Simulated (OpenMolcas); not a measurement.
**Re⁵⁺ among point charges: CASSCF and CASPT2 levels and susceptibility**

Aim: the splitting of the states of Re⁵⁺ in the field of 6 point charges, its lowest levels with spin-orbit coupling and its magnetic susceptibility.

Method: state-averaged CASSCF and CASPT2, spin-orbit coupling by RASSI with atomic mean-field integrals. Code: OpenMolcas 26.06.

### Step 1. The atom as given

- Species: Re⁵⁺ (rhenium, Z = 75, 70 electrons)
- Basis: ANO-RCC-VDZP [7s6p4d2f1g], 68 functions
- Scalar Hamiltonian: DKH2, point nucleus
- Inactive shells: 1s 2s 2p 3s 3p 3d 4s 4p 4d 4f 5s 5p
- Active space: 2 electrons in 5 orbitals (5d)
- Some configurations of this space: 5d²
- Orbitals: optimised for each spin and parity, averaged over all roots

The outer shells:

5d2
```
5d [↑ ][↑ ][  ][  ][  ]
```

The ion sits among 6 point charges of -1.7 e arranged as an octahedron (Oh), 2.39 Å from the ion.

Each step is its own input file, run in one work folder so that later steps find the files of earlier ones. Labels, J, g values, rates, χT and fits are worked out afterwards by a script from the matrices that RASSI stores. The input lists half of the charges; inversion (Group=XYZ) makes the rest.

### Step 2. Basis and integrals

File a.inp:

```
&GATEWAY
Coord
1

Re 0.0 0.0 0.0
Basis=ANO-RCC-VDZP
Group=XYZ
NoMove
AngMom=0.0 0.0 0.0
AMFI
XField
3 Angstrom 0
2.390000 0.000000 0.000000 -1.700000
0.000000 2.390000 0.000000 -1.700000
0.000000 0.000000 2.390000 -1.700000
&SEWARD
```

On the command line:

```console
$ OMP_NUM_THREADS=1 MOLCAS_MEM=1689 MOLCAS_PROJECT=a pymolcas a.inp > a.log
```

The log of the run:

```text
Basis set label: RE.ANO-RCC...7S6P4D2F1G.

      Electronic valence basis set:
      ------------------
      Associated Effective Charge  75.000000 au
      Associated Actual Charge     75.000000 au
      Nuclear Model: Point charge

      Shell  nPrim  nBasis  Cartesian Spherical Contaminant
         s      24       7        X
         p      21       6        X
         d      15       4                 X
         f      11       2                 X
         g       4       1                 X
                  Relativistic Douglas-Kroll-Hess integrals:
                    - DKH order of Hamiltonian: 2
                    - DKH order of Properties : 0
                  Atomic mean-field integrals
```

### Step 3. Reference wave functions, triplets of even parity, 10 roots

File a.inp:

```
&RASSCF
FileOrb=start.orb
Symmetry=1
Spin=3
nActEl=2 0 0
Inactive=15 19
Ras2=5 0
CIRoot=10 10 1
SDav=10
CIMx=300
Iter=120 100
PrWF=0.3
OrbListing=Nothing
MaxOrb=0
>>> COPY $Project.JobIph JOB001
```

On the command line:

```console
$ OMP_NUM_THREADS=1 MOLCAS_MEM=1689 MOLCAS_PROJECT=a pymolcas a.inp > a.log
```

start.orb holds the contracted functions of the basis, ordered by shell, or the orbitals of the step before.

The log of the run:

```text
Wave function specifications:
      -----------------------------

      Number of closed shell electrons          68
      Number of electrons in active shells       2
      Max number of holes in RAS1 space          0
      Max nr of electrons in RAS3 space          0
      Number of inactive orbitals               34
      Number of active orbitals                  5
      Number of secondary orbitals              29
      Spin quantum number                      1.0
      State symmetry                             1
Orbital specifications:
      -----------------------

      Symmetry species                           1   2
                                                ag  au
      Frozen orbitals                            0   0
      Inactive orbitals                         15  19
      Active orbitals                            5   0
      RAS1 orbitals                              0   0
      RAS2 orbitals                              5   0
      RAS3 orbitals                              0   0
      Secondary orbitals                        16  13
      Deleted orbitals                           0   0
      Number of basis functions                 36  32
      Number of CSFs                            10
      Number of root(s) required                10
      Iter CI   SX   CI       RASSCF       Energy    max ROT     max BLB   max BLB  Level Ln srch  Step   QN
          iter iter root      energy       change     param      element    value   shift minimum  type update
 Nr of preliminary CI iterations:   1
      Total energies have been shifted. Add               -16000.00 au
        1   1    6    0  -682.41936201    0.00E+00   2.59E-01*  18  21 2  3.41E-01*  0.03   0.00    SX    NO
        2   1    5    0  -682.65548568   -2.36E-01* -2.30E-02   11  27 2 -2.37E-01*  0.09   0.00    SX    NO
        3   1    5    0  -682.67038610   -1.49E-02*  2.62E-02   13  29 2  1.71E-01*  0.05   0.00    SX    NO
        4   1    5    0  -682.67755656   -7.17E-03*  2.03E-02   11  27 2 -1.26E-01*  0.09   0.00    SX    NO
        5   1    5    0  -682.68155409   -4.00E-03*  8.29E-03   11  27 2  9.66E-02*  0.06   0.57    LS   YES
        6   1    4    0  -682.68684384   -5.29E-03*  3.31E-04   13  29 2  4.65E-03*  0.07   1.05    QN   YES
        7   1    3    0  -682.68685553   -1.17E-05* -1.73E-05   17  23 2  6.51E-05   0.07   1.00    QN   YES
        8   1    3    0  -682.68685554   -2.54E-09   9.48E-07   17  23 2  8.87E-06   0.07   1.10    QN   YES
      Convergence after  8 iterations
        9   1    3    0  -682.68685554   -2.91E-11   9.48E-07   19  25 2 -1.92E-07   0.07   1.10    QN   YES
      Natural orbitals and occupation numbers for root  1
      sym 1:   0.880680   0.119320  -0.000000   0.880680   0.119320
      Natural orbitals and occupation numbers for root  2
      sym 1:   0.081977   0.918023  -0.000000   0.918023   0.081977
      Natural orbitals and occupation numbers for root  3
      sym 1:   0.916554   0.916554   0.083446   0.083446  -0.000000
::    RASSCF root number  1 Total energy: -16682.71647996
::    RASSCF root number  2 Total energy: -16682.71647996
::    RASSCF root number  3 Total energy: -16682.71647996
::    RASSCF root number  4 Total energy: -16682.70094781
::    RASSCF root number  5 Total energy: -16682.70094781
::    RASSCF root number  6 Total energy: -16682.70094781
::    RASSCF root number  7 Total energy: -16682.68242641
::    RASSCF root number  8 Total energy: -16682.64461521
::    RASSCF root number  9 Total energy: -16682.64461521
::    RASSCF root number 10 Total energy: -16682.64461521
```

### Step 4. Reference wave functions, singlets of even parity, 15 roots

File a.inp:

```
&RASSCF
FileOrb=start.orb
Symmetry=1
Spin=1
nActEl=2 0 0
Inactive=15 19
Ras2=5 0
CIRoot=15 15 1
SDav=15
CIMx=300
Iter=120 100
PrWF=0.3
OrbListing=Nothing
MaxOrb=0
>>> COPY $Project.JobIph JOB002
```

The log of the run:

```text
Wave function specifications:
      -----------------------------

      Number of closed shell electrons          68
      Number of electrons in active shells       2
      Max number of holes in RAS1 space          0
      Max nr of electrons in RAS3 space          0
      Number of inactive orbitals               34
      Number of active orbitals                  5
      Number of secondary orbitals              29
      Spin quantum number                      0.0
      State symmetry                             1
Orbital specifications:
      -----------------------

      Symmetry species                           1   2
                                                ag  au
      Frozen orbitals                            0   0
      Inactive orbitals                         15  19
      Active orbitals                            5   0
      RAS1 orbitals                              0   0
      RAS2 orbitals                              5   0
      RAS3 orbitals                              0   0
      Secondary orbitals                        16  13
      Deleted orbitals                           0   0
      Number of basis functions                 36  32
      Number of CSFs                            15
      Number of root(s) required                15
      Iter CI   SX   CI       RASSCF       Energy    max ROT     max BLB   max BLB  Level Ln srch  Step   QN
          iter iter root      energy       change     param      element    value   shift minimum  type update
 Nr of preliminary CI iterations:   1
      Total energies have been shifted. Add               -16000.00 au
        1   1    4    0  -682.62591428    0.00E+00  -9.55E-03   19  26 1 -4.70E-03*  0.07   0.00    SX    NO
        2   1    4    0  -682.62613574   -2.21E-04*  7.76E-04   19  23 2 -3.07E-03*  0.06   0.00    SX    NO
        3   1    4    0  -682.62613942   -3.68E-06*  4.31E-04   15  29 2 -2.43E-03*  0.06   0.00    SX    NO
        4   1    4    0  -682.62614084   -1.42E-06*  2.88E-04   10  27 2  1.84E-03*  0.06   0.00    SX    NO
        5   1    4    0  -682.62614166   -8.20E-07*  1.25E-04   10  27 2 -1.41E-03*  0.06   0.57    LS   YES
        6   1    3    0  -682.62614280   -1.14E-06* -1.05E-06   19  23 2 -6.84E-06   0.06   1.00    QN   YES
        7   1    2    0  -682.62614280   -5.82E-11  -2.88E-07   15  21 1  1.02E-06   0.06   1.30    QN   YES
      Convergence after  7 iterations
        8   1    2    0  -682.62614280   -7.28E-12  -2.88E-07   15  22 1 -4.86E-08   0.06   1.30    QN   YES
      Natural orbitals and occupation numbers for root  1
      sym 1:   0.747922   0.252719   0.256754   0.742604   0.000001
      Natural orbitals and occupation numbers for root  2
      sym 1:   0.751090   0.741772   0.257099   0.250037   0.000003
      Natural orbitals and occupation numbers for root  3
      sym 1:   0.249930   0.751208   0.000003   0.741802   0.257057
::    RASSCF root number  1 Total energy: -16682.65996751
::    RASSCF root number  2 Total energy: -16682.65996751
::    RASSCF root number  3 Total energy: -16682.65996751
::    RASSCF root number  4 Total energy: -16682.65680434
::    RASSCF root number  5 Total energy: -16682.65680434
::    RASSCF root number  6 Total energy: -16682.62891607
::    RASSCF root number  7 Total energy: -16682.62891607
::    RASSCF root number  8 Total energy: -16682.62891607
::    RASSCF root number  9 Total energy: -16682.62117936
::    RASSCF root number 10 Total energy: -16682.62117936
::    RASSCF root number 11 Total energy: -16682.62117936
::    RASSCF root number 12 Total energy: -16682.62054709
::    RASSCF root number 13 Total energy: -16682.61296231
::    RASSCF root number 14 Total energy: -16682.61296231
::    RASSCF root number 15 Total energy: -16682.50187284
```

### Step 5. State interaction with spin-orbit coupling

File a.inp:

```
&RASSI
NrOfJobIphs=2 10 15
1 2 3 4 5 6 7 8 9 10
1 2 3 4 5 6 7 8 9 10 11 12 13 14 15
IphNames
JOB001
JOB002
EJob
SpinOrbit
DIPRint=1.0
SOCoupling=1000.0
Subsets=2
Property=9
'ANGMOM' 1 'ANGMOM' 2 'ANGMOM' 3 'MLTPL  1' 1 'MLTPL  1' 2 'MLTPL  1' 3
'AMFI' 1 'AMFI' 2 'AMFI' 3
SOProperty=3
'ANGMOM' 1 'ANGMOM' 2 'ANGMOM' 3
```

On the command line:

```console
$ OMP_NUM_THREADS=1 MOLCAS_MEM=1689 MOLCAS_PROJECT=a pymolcas a.inp > a.log
```

The log of the run:

```text
SPIN-FREE ENERGIES:
  (Shifted by EMIN (a.u.) =     -16682.7164799632)

 SF State       Relative EMIN(au)   Rel lowest level(eV)    D:o, cm**(-1)      L_eff

     1             0.0000000000        0.0000000000              0.0000         3.0
     2             0.0000000000        0.0000000000              0.0000         3.0
     3             0.0000000000        0.0000000000              0.0000         3.0
     4             0.0155321555        0.4226514837           3408.9141         3.0
     5             0.0155321555        0.4226514837           3408.9141         3.0
     6             0.0155321555        0.4226514837           3408.9141         3.0
     7             0.0340535515        0.9266443429           7473.8907         3.0
    11             0.0565124563        1.5377822765          12403.0505         2.3
    12             0.0565124563        1.5377822765          12403.0505         2.3
    13             0.0565124563        1.5377822765          12403.0505         2.3
    14             0.0596756223        1.6238564070          13097.2852         2.6
    15             0.0596756223        1.6238564070          13097.2852         2.6
    10             0.0718647486        1.9555394319          15772.4892         1.0
     8             0.0718647486        1.9555394319          15772.4892         1.0
     9             0.0718647486        1.9555394319          15772.4892         1.0
    16             0.0875638890        2.3827348059          19218.0523         3.8
    17             0.0875638890        2.3827348059          19218.0523         3.8
    18             0.0875638890        2.3827348059          19218.0523         3.8
    19             0.0953006036        2.5932615343          20916.0648         4.0
    20             0.0953006036        2.5932615343          20916.0648         4.0
    21             0.0953006036        2.5932615343          20916.0648         4.0
    22             0.0959328712        2.6104664129          21054.8316         3.9
    23             0.1035176504        2.8168587692          22719.4982         3.6
    24             0.1035176504        2.8168587692          22719.4982         3.6
    25             0.2146071267        5.8397574168          47100.8200         0.4
     Dipole printing threshold changed to   1.00000000E+00
Eigenvalues of complex Hamiltonian:
   -----------------------------------
  (Shifted by EMIN (a.u.) =     -16682.7164799632)

 SO State       Relative EMIN(au)   Rel lowest level(eV)    D:o, cm**(-1)     J-value

     1            -0.0452288956        0.0000000001              0.0000         1.9
     2            -0.0452288956        0.0000000000              0.0000         1.2
     3            -0.0410384148        0.1140287931            919.7042         1.8
     4            -0.0410384148        0.1140287929            919.7042         1.4
     5            -0.0410384148        0.1140287929            919.7042         1.6
     6            -0.0024965600        1.1628060897           9378.6636         2.2
     7            -0.0024965600        1.1628060894           9378.6636         2.1
     8            -0.0024965600        1.1628060897           9378.6636         2.8
     9             0.0019533502        1.2838943164          10355.3060         2.4
    10             0.0019533502        1.2838943168          10355.3060         2.4
    11             0.0019533502        1.2838943167          10355.3060         2.4
    12             0.0053198896        1.3755025188          11094.1760         2.4
    13             0.0211442151        1.8061043521          14567.2140         2.7
    14             0.0316071368        2.0908149571          16863.5599         3.6
    15             0.0316071368        2.0908149574          16863.5599         3.5
    16             0.0316071368        2.0908149571          16863.5599         2.0
    17             0.0344866868        2.1691715042          17495.5481         3.3
    18             0.0344866868        2.1691715040          17495.5481         3.0
    19             0.0405448784        2.3340232947          18825.1674         1.4
    20             0.0452028810        2.4607740030          19847.4808         3.3
    21             0.0452028810        2.4607740030          19847.4808         2.9
    22             0.0452028810        2.4607740027          19847.4808         2.9
    23             0.0461364146        2.4861767471          20052.3678         1.6
    24             0.0461364146        2.4861767474          20052.3678         1.8
    25             0.0483326056        2.5459381469          20534.3760         1.9
    26             0.0483326055        2.5459381463          20534.3760         1.5
    27             0.0483326055        2.5459381463          20534.3760         1.8
    28             0.0618767063        2.9144919029          23506.9625         0.8
    29             0.0618767063        2.9144919029          23506.9625         0.8
    30             0.0618767063        2.9144919028          23506.9625         1.0
    31             0.0940187352        3.7891210678          30561.3225         3.2
    32             0.0940187352        3.7891210674          30561.3225         2.8
    33             0.0940187352        3.7891210679          30561.3225         2.8
    34             0.0958221245        3.8381937893          30957.1206         2.7
    35             0.0958221245        3.8381937888          30957.1206         2.6
    36             0.1019224907        4.0041932100          32295.9963         3.8
    37             0.1019224907        4.0041932100          32295.9963         2.2
    38             0.1019224907        4.0041932100          32295.9963         3.4
    39             0.1021880947        4.0114206626          32354.2896         3.1
    40             0.1068453778        4.1381517940          33376.4451         2.0
    41             0.1068453778        4.1381517941          33376.4451         1.7
Weights of the five most important spin-orbit-free states for each spin-orbit state.

 SO State  Total energy (au)           Spin-free states, spin, and weights
 -------------------------------------------------------------------------------------------------------
    1        -0.045229       2 1.0  0.3573    3 1.0  0.2938    4 1.0  0.1312   14 0.0  0.0685    5 1.0  0.0611
    2        -0.045229       1 1.0  0.4311    3 1.0  0.1461    6 1.0  0.1086    5 1.0  0.1062    2 1.0  0.0826
    3        -0.041038       3 1.0  0.2364    2 1.0  0.2237    6 1.0  0.1670    5 1.0  0.1448   11 0.0  0.0952
    4        -0.041038       1 1.0  0.2276    2 1.0  0.1711    4 1.0  0.1508    6 1.0  0.1214    7 1.0  0.0842
    5        -0.041038       1 1.0  0.2326    3 1.0  0.1622    4 1.0  0.1610    5 1.0  0.1273    7 1.0  0.0842
    6        -0.002497       1 1.0  0.2928    2 1.0  0.2921    4 1.0  0.1977    5 1.0  0.1670    6 1.0  0.0432
    7        -0.002497       3 1.0  0.2930    2 1.0  0.2763    6 1.0  0.2040    5 1.0  0.1811    4 1.0  0.0228
    8        -0.002497       3 1.0  0.2920    1 1.0  0.2764    4 1.0  0.1874    6 1.0  0.1607    5 1.0  0.0598
    9         0.001953       3 1.0  0.2415    7 1.0  0.2404    2 1.0  0.2301    6 1.0  0.1268    5 1.0  0.1078
   10         0.001953       7 1.0  0.2404    1 1.0  0.2317    3 1.0  0.1732    6 1.0  0.1244    4 1.0  0.1080
   11         0.001953       7 1.0  0.2404    1 1.0  0.2399    2 1.0  0.1748    4 1.0  0.1266    5 1.0  0.1246
   12         0.005320       5 1.0  0.3333    6 1.0  0.3333    4 1.0  0.3333    3 1.0  0.0000    7 1.0  0.0000
```

Time for these steps: 5.7 s (1 thread of Intel Xeon Platinum 8559C (Emerald Rapids), shared host).

Spin-free states, with their symmetry labels:

```tsv
state	degeneracy	E (cm-1)	free-ion L (%)
3T1	3	0	F (99)
3T2	3	3409	F (100)
3A2	1	7474	F (100)
1T2	3	12403	D (90)
1E	2	13097	D (75)
3T1	3	15772	P (99)
1T2	3	19218	G (90)
1T1	3	20916	G (100)
1A1	1	21055	G (97)
1E	2	22719	G (75)
1A1	1	47101	S (97)
```

With spin-orbit coupling:

| E (cm-1) | Degeneracy | Label | 2S+1 |
| --- | --- | --- | --- |
| 0.0 | 2 | E | 3 |
| 919.7 | 3 | T2 | 3 |
| 9379 | 3 | T1 | 3 |
| 10355 | 3 | T2 | 3 |
| 11094 | 1 | A2 | 3 |
| 14567 | 1 | A1 | 3 |
| 16864 | 3 | T1 | 3 |
| 17496 | 2 | E | 3 |
| 18825 | 1 | A1 | 3 |
| 19847 | 3 | T2 | 3 |
| 20052 | 2 | E | 1 |
| 20534 | 3 | T2 | 3 |
| 23507 | 3 | T1 | 3 |
| 30561 | 3 | T2 | 1 |
| 30957 | 2 | E | 1 |
| 32296 | 3 | T1 | 1 |
| 32354 | 1 | A1 | 1 |
| 33376 | 3 | T2 | 3 |
| 36126 | 2 | E | 1 |
| 60129 | 1 | A1 | 1 |

Powder χT (cm³ K/mol): 0.00 at 2 K, 0.00 at 5 K, 0.00 at 10 K, 0.01 at 20 K, 0.02 at 50 K, 0.04 at 100 K, 0.07 at 150 K, 0.09 at 200 K, 0.11 at 250 K, 0.13 at 300 K.

A ligand-field fit to the states below 45000 cm-1 gives 10Dq = 4123 cm-1, B = 867 cm-1 and C = 3544 cm-1 (C/B = 4.09), with a deviation of 36 cm-1.

(Continued in part 2 of 2.)
